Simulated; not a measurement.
# AlClH3NOSi: a spread of methods and bases

How do the results and run time of AlClH3NOSi respond when the settings are drawn wide?

Method: the settings change from run to run; program: unnamed code, Gaussian basis.

### Step 1. The relaxed structure

The structure was relaxed beforehand with PBE0-D4 in a triple-zeta def2 set.

SMILES `O[SiH]1[NH][Al]1[Cl]`, 8 atoms, charge 0, spin multiplicity 1.

Atoms are counted from 1 here; the program's logs count them from 0.

Bond lengths: O1–Si2 1.645 Å, O1–H6 0.959 Å, Si2–N3 1.747 Å, Si2–Al4 2.300 Å, Si2–H7 1.484 Å, N3–Al4 1.781 Å, N3–H8 1.012 Å, Al4–Cl5 2.090 Å. Angles: Si2–O1–H6 116.8°, O1–Si2–N3 118.8°, O1–Si2–Al4 129.6°, O1–Si2–H7 101.4°, N3–Si2–Al4 50.0°, N3–Si2–H7 117.5°, Al4–Si2–H7 128.1°, Si2–N3–Al4 81.3°, Si2–N3–H8 129.8°, Al4–N3–H8 148.7°, Si2–Al4–N3 48.7°, Si2–Al4–Cl5 177.7°, N3–Al4–Cl5 133.2°.

### Step 2. B2PLYP/def2-TZVPD

The input, in.yaml:

```yaml
crystal:
  periodic: [false, false, false]
  atoms:
    - {symbol: O, position_ang: [-0.077180, 1.389742, 1.602578]}
    - {symbol: Si, position_ang: [0.521662, 0.703143, 0.233227]}
    - {symbol: N, position_ang: [0.296317, -1.011373, -0.015297]}
    - {symbol: Al, position_ang: [-0.577283, -0.415617, -1.449027]}
    - {symbol: Cl, position_ang: [-1.635171, -1.370389, -2.977627]}
    - {symbol: H, position_ang: [-1.000475, 1.224000, 1.801820]}
    - {symbol: H, position_ang: [1.913175, 1.218717, 0.231841]}
    - {symbol: H, position_ang: [0.651155, -1.795222, 0.516785]}
basis:
  gaussian: {orbitals: def2-TZVPD}
hamiltonian: {xc: {name: B2PLYP}}
```

Command:

```console
$ dft run in.yaml --threads 2 --pin off --events-out ev --progress --plain --max-ram 4352MiB
```

Log:

```text
Functional definition: B2PLYP
  name "B2PLYP"
  cite "Grimme, J. Chem. Phys. 124, 034108 (2006) doi:10.1063/1.2148954"
  cite "Becke, Phys. Rev. A 38, 3098 (1988) doi:10.1103/PhysRevA.38.3098"
  cite "Lee, Yang & Parr, Phys. Rev. B 37, 785 (1988) doi:10.1103/PhysRevB.37.785"
  parameter a = 0.53
  parameter c = 0.27
  exchange = (1 - a)*b88_x + a*exact_x
  correlation = (1 - c)*lyp_c + c*(mp2_os + mp2_ss)
1516 factors; integrals over basis functions are off by at most 9.9e-4 eV
mean field evaluation 1: about -30560.0391 eV, gradient 7.2e1 eV
mean field evaluation 2: about -30560.1376 eV, gradient 7.1e1 eV
mean field evaluation 4: about -30569.3299 eV, gradient 8.8e0 eV
mean field evaluation 8: about -30569.5302 eV, gradient 1.0e0 eV
mean field evaluation 16: about -30569.5328 eV, gradient 4.0e-4 eV
mean field -30569.53279213 eV, -1123.4096093374 hartree, gradient 4.1e-6 eV, S^2 0.000000; 0 other end points of the search recorded, 0 dependent functions left out
17 core orbitals not correlated: weight in the atoms' cores, before any rotation towards them, 1.000 or more for the frozen orbitals, at most 0.000 for the correlated occupied ones
reference -30569.53299056 eV, -1123.4096166296 hartree; 14, 14 occupied and 205, 205 virtual orbitals, 1516 factors
second order -27.08125772 eV of doubles, -0.00000000 eV of singles
Total energy: -30576.84493015 eV, -1123.6783254531 hartree
```

It took 8.5 s on 2 threads of AMD EPYC 9R14, shared host; peak memory 0.68 GiB.

### Step 3. r2SCANh/cc-pVDZ

Options: D3(BJ) dispersion, the search for lower states set to full.

in.yaml: that of step 2 with these lines changed.

```diff
@@ -12,3 +12,4 @@
 basis:
-  gaussian: {orbitals: def2-TZVPD}
-hamiltonian: {xc: {name: B2PLYP}}
+  gaussian: {orbitals: cc-pVDZ}
+hamiltonian: {xc: {name: r2SCANh}, dispersion: d3bj}
+scf: {lower_state_search: full}
```

Launched as before.

Log:

```text
Warning: the engine holds no damping parameters fitted to this dispersion correction and functional, so the run takes those fitted to r2scanh beside the three-body term, which d3bj leaves out (hamiltonian.dispersion, under Limitations)
Functional definition: r2SCANh
  name "r2SCANh"
  cite "Bursch, Neugebauer, Ehlert & Grimme, J. Chem. Phys. 156, 134105 (2022) doi:10.1063/5.0086040"
  cite "Furness, Kaplan, Ning, Perdew & Sun, J. Phys. Chem. Lett. 11, 8208 (2020) doi:10.1021/acs.jpclett.0c02405"
  cite "Furness, Kaplan, Ning, Perdew & Sun, J. Phys. Chem. Lett. 11, 9248 (2020) doi:10.1021/acs.jpclett.0c03077"
  parent r2scan
  parameter a = 0.1
  parameter k0 = 0.174
  parameter k1 = 0.065
  parameter a1 = 4.9479
  exchange = (1 - a)*r2scan_x(k0 = k0, k1 = k1, a1 = a1) + a*exact_x
  correlation = r2scan_c
954 factors; integrals over basis functions are off by at most 1.3e-3 eV
mean field evaluation 1: about -30570.9241 eV, gradient 7.4e1 eV
mean field evaluation 2: about -30570.9908 eV, gradient 7.4e1 eV
mean field evaluation 4: about -30580.7565 eV, gradient 1.8e1 eV
mean field evaluation 8: about -30581.9915 eV, gradient 3.2e-1 eV
mean field evaluation 16: about -30581.9960 eV, gradient 1.6e-4 eV
mean field -30581.99595451 eV, -1123.8676221068 hartree, gradient 3.8e-5 eV, S^2 0.000000; 0 other end points of the search recorded, 0 dependent functions left out
reference -30581.99596547 eV, -1123.8676225096 hartree; 31, 31 occupied and 66, 66 virtual orbitals, 954 factors
Total energy: -30582.05446895 eV, -1123.8697724729 hartree
```

Run time: 2.9 s. Hardware: 2 threads of AMD EPYC 9R14, shared host.

### Step 4. SVWN5/def2-mTZVPP

Options: high accuracy.

in.yaml: that of step 3 with these lines changed.

```diff
@@ -12,4 +12,4 @@
 basis:
-  gaussian: {orbitals: cc-pVDZ}
-hamiltonian: {xc: {name: r2SCANh}, dispersion: d3bj}
-scf: {lower_state_search: full}
+  gaussian: {orbitals: def2-mTZVPP}
+hamiltonian: {xc: {name: SVWN5}}
+accuracy: high
```

The command is unchanged.

Log:

```text
Functional definition: SVWN5
  name "SVWN5"
  cite "Dirac, Proc. Camb. Phil. Soc. 26, 376 (1930) doi:10.1017/S0305004100016108"
  cite "Slater, Phys. Rev. 81, 385 (1951) doi:10.1103/PhysRev.81.385"
  cite "Vosko, Wilk & Nusair, Can. J. Phys. 58, 1200 (1980) doi:10.1139/p80-159"
  exchange = slater_x
  correlation = vwn5_c
2643 factors; integrals over basis functions are off by at most 1.1e-8 eV
mean field evaluation 1: about -30443.8127 eV, gradient 9.8e1 eV
mean field evaluation 2: about -30309.5651 eV, gradient 2.2e2 eV
mean field evaluation 4: about -30459.7362 eV, gradient 2.9e1 eV
mean field evaluation 8: about -30461.7993 eV, gradient 3.1e-1 eV
mean field evaluation 16: about -30461.7956 eV, gradient 1.3e-3 eV
mean field -30461.79563386 eV, -1119.4503417977 hartree, gradient 2.0e-8 eV, S^2 0.000000; 0 other end points of the search recorded, 0 dependent functions left out
reference -30461.79563762 eV, -1119.4503419358 hartree; 31, 31 occupied and 108, 108 virtual orbitals, 2643 factors
Total energy: -30461.79563762 eV, -1119.4503419358 hartree
```

It took 3.8 s on 2 threads of AMD EPYC 9R14, shared host.

### Step 5. revPBE/pcseg-2

Set apart from the defaults: atoms shaken by 0.08 Å, D3(BJ) with three-body dispersion, high accuracy.

The input, in.yaml:

```yaml
crystal:
  periodic: [false, false, false]
  atoms:
    - {symbol: O, position_ang: [-0.217622, 1.419909, 1.551261]}
    - {symbol: Si, position_ang: [0.363623, 0.830319, 0.263955]}
    - {symbol: N, position_ang: [0.278298, -0.862149, -0.087940]}
    - {symbol: Al, position_ang: [-0.625386, -0.462166, -1.510338]}
    - {symbol: Cl, position_ang: [-1.806421, -1.381512, -2.991950]}
    - {symbol: H, position_ang: [-1.030612, 1.280332, 1.736214]}
    - {symbol: H, position_ang: [1.877842, 1.192088, 0.265527]}
    - {symbol: H, position_ang: [0.691435, -1.770240, 0.550038]}
basis:
  gaussian: {orbitals: pcseg-2}
hamiltonian: {xc: {name: revPBE}, dispersion: d3bjatm}
accuracy: high
```

Same command.

Log:

```text
Functional definition: revPBE
  name "revPBE"
  cite "Zhang & Yang, Phys. Rev. Lett. 80, 890 (1998) doi:10.1103/PhysRevLett.80.890"
  cite "Perdew, Burke & Ernzerhof, Phys. Rev. Lett. 77, 3865 (1996) doi:10.1103/PhysRevLett.77.3865"
  parameter kappa = 1.245
  parameter beta = 0.06672455060314922
  exchange = pbe_x(kappa = kappa, mu = beta*pi^2/3)
  correlation = pbe_c(beta = beta)
3594 factors; integrals over basis functions are off by at most 2.5e-8 eV
mean field evaluation 1: about -30561.9539 eV, gradient 1.0e2 eV
mean field evaluation 2: about -30425.1656 eV, gradient 2.2e2 eV
mean field evaluation 4: about -30579.5033 eV, gradient 2.7e1 eV
mean field evaluation 8: about -30581.7050 eV, gradient 4.8e-1 eV
mean field evaluation 16: about -30581.6926 eV, gradient 1.2e-3 eV
mean field evaluation 32: about -30581.6926 eV, gradient 2.9e-8 eV
mean field -30581.69256109 eV, -1123.8564726045 hartree, gradient 7.5e-8 eV, S^2 0.000000; 0 other end points of the search recorded, 0 dependent functions left out
reference -30581.69256714 eV, -1123.8564728267 hartree; 31, 31 occupied and 173, 173 virtual orbitals, 3594 factors
Total energy: -30582.12084953 eV, -1123.8722119142 hartree
```

Run time: 11 s. Hardware: 2 threads of AMD EPYC 9R14, shared host; peak memory 0.93 GiB.

### Step 6. MP2/aug-pcseg-2

Set apart from the defaults: multiplicity 3.

The input, in.yaml:

```yaml
crystal:
  periodic: [false, false, false]
  atoms:
    - {symbol: O, position_ang: [-0.077180, 1.389742, 1.602578]}
    - {symbol: Si, position_ang: [0.521662, 0.703143, 0.233227]}
    - {symbol: N, position_ang: [0.296317, -1.011373, -0.015297]}
    - {symbol: Al, position_ang: [-0.577283, -0.415617, -1.449027]}
    - {symbol: Cl, position_ang: [-1.635171, -1.370389, -2.977627]}
    - {symbol: H, position_ang: [-1.000475, 1.224000, 1.801820]}
    - {symbol: H, position_ang: [1.913175, 1.218717, 0.231841]}
    - {symbol: H, position_ang: [0.651155, -1.795222, 0.516785]}
basis:
  gaussian: {orbitals: aug-pcseg-2}
magnetization: {spin_polarized: true, initial_magnetization: 2}
hamiltonian: {xc: {name: HF}}
correlation: {method: mp2}
output: {forces: true}
```

Same command.

Log:

```text
Functional definition: HF
  name "HF"
  cite "Fock, Z. Phys. 61, 126 (1930) doi:10.1007/BF01340294"
  parent pbe
  exchange = exact_x
  correlation = 0
1974 factors; integrals over basis functions are off by at most 9.1e-4 eV
mean field evaluation 1: about -30511.2861 eV, gradient 3.8e1 eV
mean field evaluation 2: about -30511.2929 eV, gradient 3.8e1 eV
mean field evaluation 4: about -30517.8077 eV, gradient 3.9e0 eV
mean field evaluation 8: about -30518.2011 eV, gradient 2.7e-1 eV
mean field evaluation 16: about -30518.2156 eV, gradient 2.3e-5 eV
mean field evaluation 32: about -30518.2151 eV, gradient 1.9e-1 eV
mean field evaluation 64: about -30518.2118 eV, gradient 1.3e-1 eV
mean field -30518.21557620 eV, -1121.5237364358 hartree, gradient 2.6e-6 eV, S^2 2.010518; 7 other end points of the search recorded, 0 dependent functions left out
17 core orbitals not correlated: weight in the atoms' cores, before any rotation towards them, 1.000 or more for the frozen orbitals, at most 0.000 for the correlated occupied ones
reference -30518.21557620 eV, -1121.5237364358 hartree; 15, 13 occupied and 279, 281 virtual orbitals, 1974 factors
second order -21.65029076 eV of doubles, -0.00000000 eV of singles
the calculation of the forces begins
Total energy: -30539.86586696 eV, -1122.3193699462 hartree
Atom 0 at    -0.077180     1.389742     1.602578 Å, force    -0.369150    -0.039859    -0.041757 eV/Å
Atom 1 at     0.521662     0.703143     0.233227 Å, force     3.131441     0.665312     3.585075 eV/Å
Atom 2 at     0.296317    -1.011373    -0.015297 Å, force    -0.008011     2.047375    -0.339493 eV/Å
Atom 3 at    -0.577283    -0.415617    -1.449027 Å, force    -2.287946    -1.753835    -2.540850 eV/Å
Atom 4 at    -1.635171    -1.370389    -2.977627 Å, force    -0.184129    -0.830668    -0.569634 eV/Å
Atom 5 at    -1.000475     1.224000     1.801820 Å, force    -0.101263    -0.015846     0.166450 eV/Å
Atom 6 at     1.913175     1.218717     0.231841 Å, force    -0.027765    -0.220956    -0.080028 eV/Å
Atom 7 at     0.651155    -1.795222     0.516785 Å, force    -0.153177     0.148477    -0.179763 eV/Å
Dipole moment:     0.230045     0.017658     0.532044 e Å
```

Run time: 1.9 min. Hardware: 2 threads of AMD EPYC 9R14, shared host; peak memory 1.6 GiB.

Largest force 4.806 eV/Å, dipole 2.79 D, ⟨S²⟩ 2.011.

### Step 7. wPBEh/def2-TZVPP

Options: atoms shaken by 0.03 Å.

The input, in.yaml:

```yaml
crystal:
  periodic: [false, false, false]
  atoms:
    - {symbol: O, position_ang: [-0.100459, 1.369047, 1.602234]}
    - {symbol: Si, position_ang: [0.516337, 0.734268, 0.215301]}
    - {symbol: N, position_ang: [0.395741, -0.980875, 0.008289]}
    - {symbol: Al, position_ang: [-0.546455, -0.416541, -1.454378]}
    - {symbol: Cl, position_ang: [-1.699698, -1.417679, -3.002786]}
    - {symbol: H, position_ang: [-1.062217, 1.203172, 1.821036]}
    - {symbol: H, position_ang: [1.890628, 1.146352, 0.205829]}
    - {symbol: H, position_ang: [0.668002, -1.800255, 0.513750]}
basis:
  gaussian: {orbitals: def2-TZVPP}
hamiltonian: {xc: {name: wPBEh}}
```

Launched as before.

Log:

```text
Functional definition: wPBEh
  name "wPBEh"
  cite "Heyd, Scuseria & Ernzerhof, J. Chem. Phys. 118, 8207 (2003) doi:10.1063/1.1564060"
  cite "Krukau, Vydrov, Izmaylov & Scuseria, J. Chem. Phys. 125, 224106 (2006) doi:10.1063/1.2404663"
  cite "Heyd & Scuseria, J. Chem. Phys. 120, 7274 (2004) doi:10.1063/1.1668634"
  cite "Ernzerhof & Perdew, J. Chem. Phys. 109, 3313 (1998) doi:10.1063/1.476928"
  cite "Perdew, Burke & Ernzerhof, Phys. Rev. Lett. 77, 3865 (1996) doi:10.1103/PhysRevLett.77.3865"
  parent pbe
  parameter a = 0.25
  parameter omega = 0.11/bohr
  exchange = wpbe_x - a*pbe_x_sr(omega) + a*exact_x_sr(omega)
  correlation = pbe_c
1399 factors; their error is unknown
105 factors; integrals over basis functions are off by at most 4.3e-7 eV
mean field evaluation 1: about -30562.3730 eV, gradient 8.6e1 eV
mean field evaluation 2: about -30482.8774 eV, gradient 1.8e2 eV
mean field evaluation 4: about -30575.6631 eV, gradient 1.5e1 eV
mean field evaluation 8: about -30576.1704 eV, gradient 1.3e-1 eV
mean field evaluation 16: about -30576.2402 eV, gradient 9.1e-5 eV
mean field -30576.24016669 eV, -1123.6561008057 hartree, gradient 4.9e-5 eV, S^2 0.000000; 0 other end points of the search recorded, 0 dependent functions left out
reference -30576.24021032 eV, -1123.6561024092 hartree; 31, 31 occupied and 199, 199 virtual orbitals, 1399 factors
Total energy: -30576.24021032 eV, -1123.6561024092 hartree
```

It took 3.5 s on 2 threads of AMD EPYC 9R14, shared host; peak memory 0.5 GiB.

### Step 8. wB97/cc-pVDZ

Set apart from the defaults: charge -1, multiplicity 2, finite nuclei.

The input, in.yaml:

```yaml
crystal:
  periodic: [false, false, false]
  atoms:
    - {symbol: O, position_ang: [-0.077180, 1.389742, 1.602578]}
    - {symbol: Si, position_ang: [0.521662, 0.703143, 0.233227]}
    - {symbol: N, position_ang: [0.296317, -1.011373, -0.015297]}
    - {symbol: Al, position_ang: [-0.577283, -0.415617, -1.449027]}
    - {symbol: Cl, position_ang: [-1.635171, -1.370389, -2.977627]}
    - {symbol: H, position_ang: [-1.000475, 1.224000, 1.801820]}
    - {symbol: H, position_ang: [1.913175, 1.218717, 0.231841]}
    - {symbol: H, position_ang: [0.651155, -1.795222, 0.516785]}
basis:
  gaussian: {orbitals: cc-pVDZ, nuclear_model: gaussian}
total_charge: -1
magnetization: {spin_polarized: true, initial_magnetization: 1}
hamiltonian: {xc: {name: wB97}}
```

Same command.

Log:

```text
Functional definition: wB97
  name "wB97"
  cite "Chai & Head-Gordon, J. Chem. Phys. 128, 084106 (2008) doi:10.1063/1.2834918"
  cite "Becke, J. Chem. Phys. 107, 8554 (1997) doi:10.1063/1.475007"
  parameter omega = 0.4/bohr
  parameter cx1 = 1.13116
  parameter cx2 = -2.74915
  parameter cx3 = 12.0900
  parameter cx4 = -5.71642
  parameter css1 = -2.55352
  parameter css2 = 11.8926
  parameter css3 = -26.9452
  parameter css4 = 17.0927
  parameter cos1 = 3.99051
  parameter cos2 = -17.0066
  parameter cos3 = 1.07292
  parameter cos4 = 8.88211
  # The coefficients of nought are those of the uniform gas.
  exchange = spin_sum(e_x_unif_sr(omega)*poly(b97_u_x, 1, cx1, cx2, cx3, cx4)) + exact_x_lr(omega)
  correlation = spin_sum(e_c_pw_same_spin*poly(b97_u_same, 1, css1, css2, css3, css4))
      + integral(e_c_pw_opposite_spin*poly(b97_u_opposite, 1, cos1, cos2, cos3, cos4))
1262 factors; their error is unknown
371 factors; integrals over basis functions are off by at most 2.2e-5 eV
mean field evaluation 1: about -30580.7904 eV, gradient 2.7e1 eV
mean field evaluation 2: about -30581.1315 eV, gradient 2.7e1 eV
mean field evaluation 4: about -30584.0935 eV, gradient 1.4e0 eV
mean field evaluation 8: about -30584.1265 eV, gradient 1.4e-1 eV
mean field evaluation 16: about -30584.0674 eV, gradient 2.5e-2 eV
mean field evaluation 32: about -30583.9890 eV, gradient 4.1e-1 eV
mean field -30584.06871136 eV, -1123.9437945162 hartree, gradient 7.8e-6 eV, S^2 0.760621; 2 other end points of the search recorded, 0 dependent functions left out
reference -30584.06870221 eV, -1123.9437941800 hartree; 32, 31 occupied and 65, 66 virtual orbitals, 1262 factors
Total energy: -30584.06870221 eV, -1123.9437941800 hartree
```

It took 17 s on 2 threads of AMD EPYC 9R14, shared host.

⟨S²⟩ 0.761.

### Step 9. HSE06/def2-TZVPD

This run has atoms shaken by 0.08 Å, D3(BJ) with three-body dispersion, high accuracy.

The input, in.yaml:

```yaml
crystal:
  periodic: [false, false, false]
  atoms:
    - {symbol: O, position_ang: [-0.133364, 1.601177, 1.541571]}
    - {symbol: Si, position_ang: [0.654953, 0.678016, 0.211708]}
    - {symbol: N, position_ang: [0.364218, -1.052011, -0.180176]}
    - {symbol: Al, position_ang: [-0.616512, -0.396566, -1.561726]}
    - {symbol: Cl, position_ang: [-1.748318, -1.407654, -2.959742]}
    - {symbol: H, position_ang: [-0.961426, 1.329192, 1.773167]}
    - {symbol: H, position_ang: [1.800757, 1.223230, 0.280946]}
    - {symbol: H, position_ang: [0.604756, -1.858185, 0.616379]}
basis:
  gaussian: {orbitals: def2-TZVPD}
hamiltonian: {xc: {name: HSE06}, dispersion: d3bjatm}
accuracy: high
output: {forces: true}
```

The command is unchanged.

Log:

```text
Functional definition: HSE06
  name "HSE06"
  cite "Heyd, Scuseria & Ernzerhof, J. Chem. Phys. 118, 8207 (2003) doi:10.1063/1.1564060"
  cite "Krukau, Vydrov, Izmaylov & Scuseria, J. Chem. Phys. 125, 224106 (2006) doi:10.1063/1.2404663"
  cite "Heyd & Scuseria, J. Chem. Phys. 120, 7274 (2004) doi:10.1063/1.1668634"
  cite "Ernzerhof & Perdew, J. Chem. Phys. 109, 3313 (1998) doi:10.1063/1.476928"
  cite "Perdew, Burke & Ernzerhof, Phys. Rev. Lett. 77, 3865 (1996) doi:10.1103/PhysRevLett.77.3865"
  parent pbe
  parameter a = 0.25
  parameter omega = 0.11/bohr
  # The whole range is PBE's own exchange, as in plane waves. The composition of these papers is wPBEh.
  exchange = pbe_x - a*pbe_x_sr(omega) + a*exact_x_sr(omega)
  correlation = pbe_c
3748 factors; integrals over basis functions are off by at most 7.2e-9 eV
181 factors; integrals over basis functions are off by at most 7.6e-10 eV
mean field evaluation 1: about -30559.3095 eV, gradient 8.3e1 eV
mean field evaluation 2: about -30491.5775 eV, gradient 1.7e2 eV
mean field evaluation 4: about -30571.9217 eV, gradient 1.3e1 eV
mean field evaluation 8: about -30572.5286 eV, gradient 2.2e0 eV
mean field evaluation 16: about -30572.5382 eV, gradient 1.0e-3 eV
mean field -30572.53817118 eV, -1123.5200549801 hartree, gradient 8.0e-8 eV, S^2 0.000000; 0 other end points of the search recorded, 0 dependent functions left out
the calculation of the forces begins
reference -30572.53817697 eV, -1123.5200551928 hartree; 31, 31 occupied and 205, 205 virtual orbitals, 3748 factors
Total energy: -30572.68353066 eV, -1123.5253968427 hartree
Atom 0 at    -0.133364     1.601177     1.541571 Å, force     4.910080    -0.748408    -2.907435 eV/Å
Atom 1 at     0.654953     0.678016     0.211708 Å, force    -8.013736    -1.862099     0.128825 eV/Å
Atom 2 at     0.364218    -1.052011    -0.180176 Å, force     0.950336    -1.266542     3.733654 eV/Å
Atom 3 at    -0.616512    -0.396566    -1.561726 Å, force     1.108433     0.555547     1.162897 eV/Å
Atom 4 at    -1.748318    -1.407654    -2.959742 Å, force    -0.297090    -0.225937    -0.331970 eV/Å
Atom 5 at    -0.961426     1.329192     1.773167 Å, force    -3.526354    -1.145965     0.846792 eV/Å
Atom 6 at     1.800757     1.223230     0.280946 Å, force     5.673009     2.293652     0.339095 eV/Å
Atom 7 at     0.604756    -1.858185     0.616379 Å, force    -0.804679     2.399752    -2.971859 eV/Å
Dipole moment:     0.026926    -0.199198     0.167411 e Å
```

Run time: 24 s. Hardware: 2 threads of AMD EPYC 9R14, shared host; peak memory 1.6 GiB.

Largest force 8.228 eV/Å, dipole 1.26 D.

### Step 10. The runs in one table

```csv
level,charge,multiplicity,geometry,functions,energy (eV),time
B2PLYP/def2-TZVPD,0,1,relaxed,236,-30576.845,8.5 s
r2SCANh/cc-pVDZ,0,1,relaxed,97,-30582.054,2.9 s
SVWN5/def2-mTZVPP,0,1,relaxed,139,-30461.796,3.8 s
revPBE/pcseg-2,0,1,shaken,204,-30582.121,11 s
MP2/aug-pcseg-2,0,3,relaxed,311,-30539.866,1.9 min
wPBEh/def2-TZVPP,0,1,shaken,230,-30576.240,3.5 s
wB97/cc-pVDZ,-1,2,relaxed,97,-30584.069,17 s
HSE06/def2-TZVPD,0,1,shaken,236,-30572.684,24 s
```

### Step 11. Results

| quantity | value |
| --- | --- |
| runs | 8 |
| quickest | r2SCANh/cc-pVDZ, 2.9 s |
| slowest | MP2/aug-pcseg-2, 1.9 min |
| spread of total energies, same state and geometry | 120.3 eV |

What this shows: Run time spans a factor of 40, from r2SCANh/cc-pVDZ to MP2/aug-pcseg-2. The jobs differ in tasks and options as well as level. The totals spread over 120 eV; they can't be compared across methods or bases.
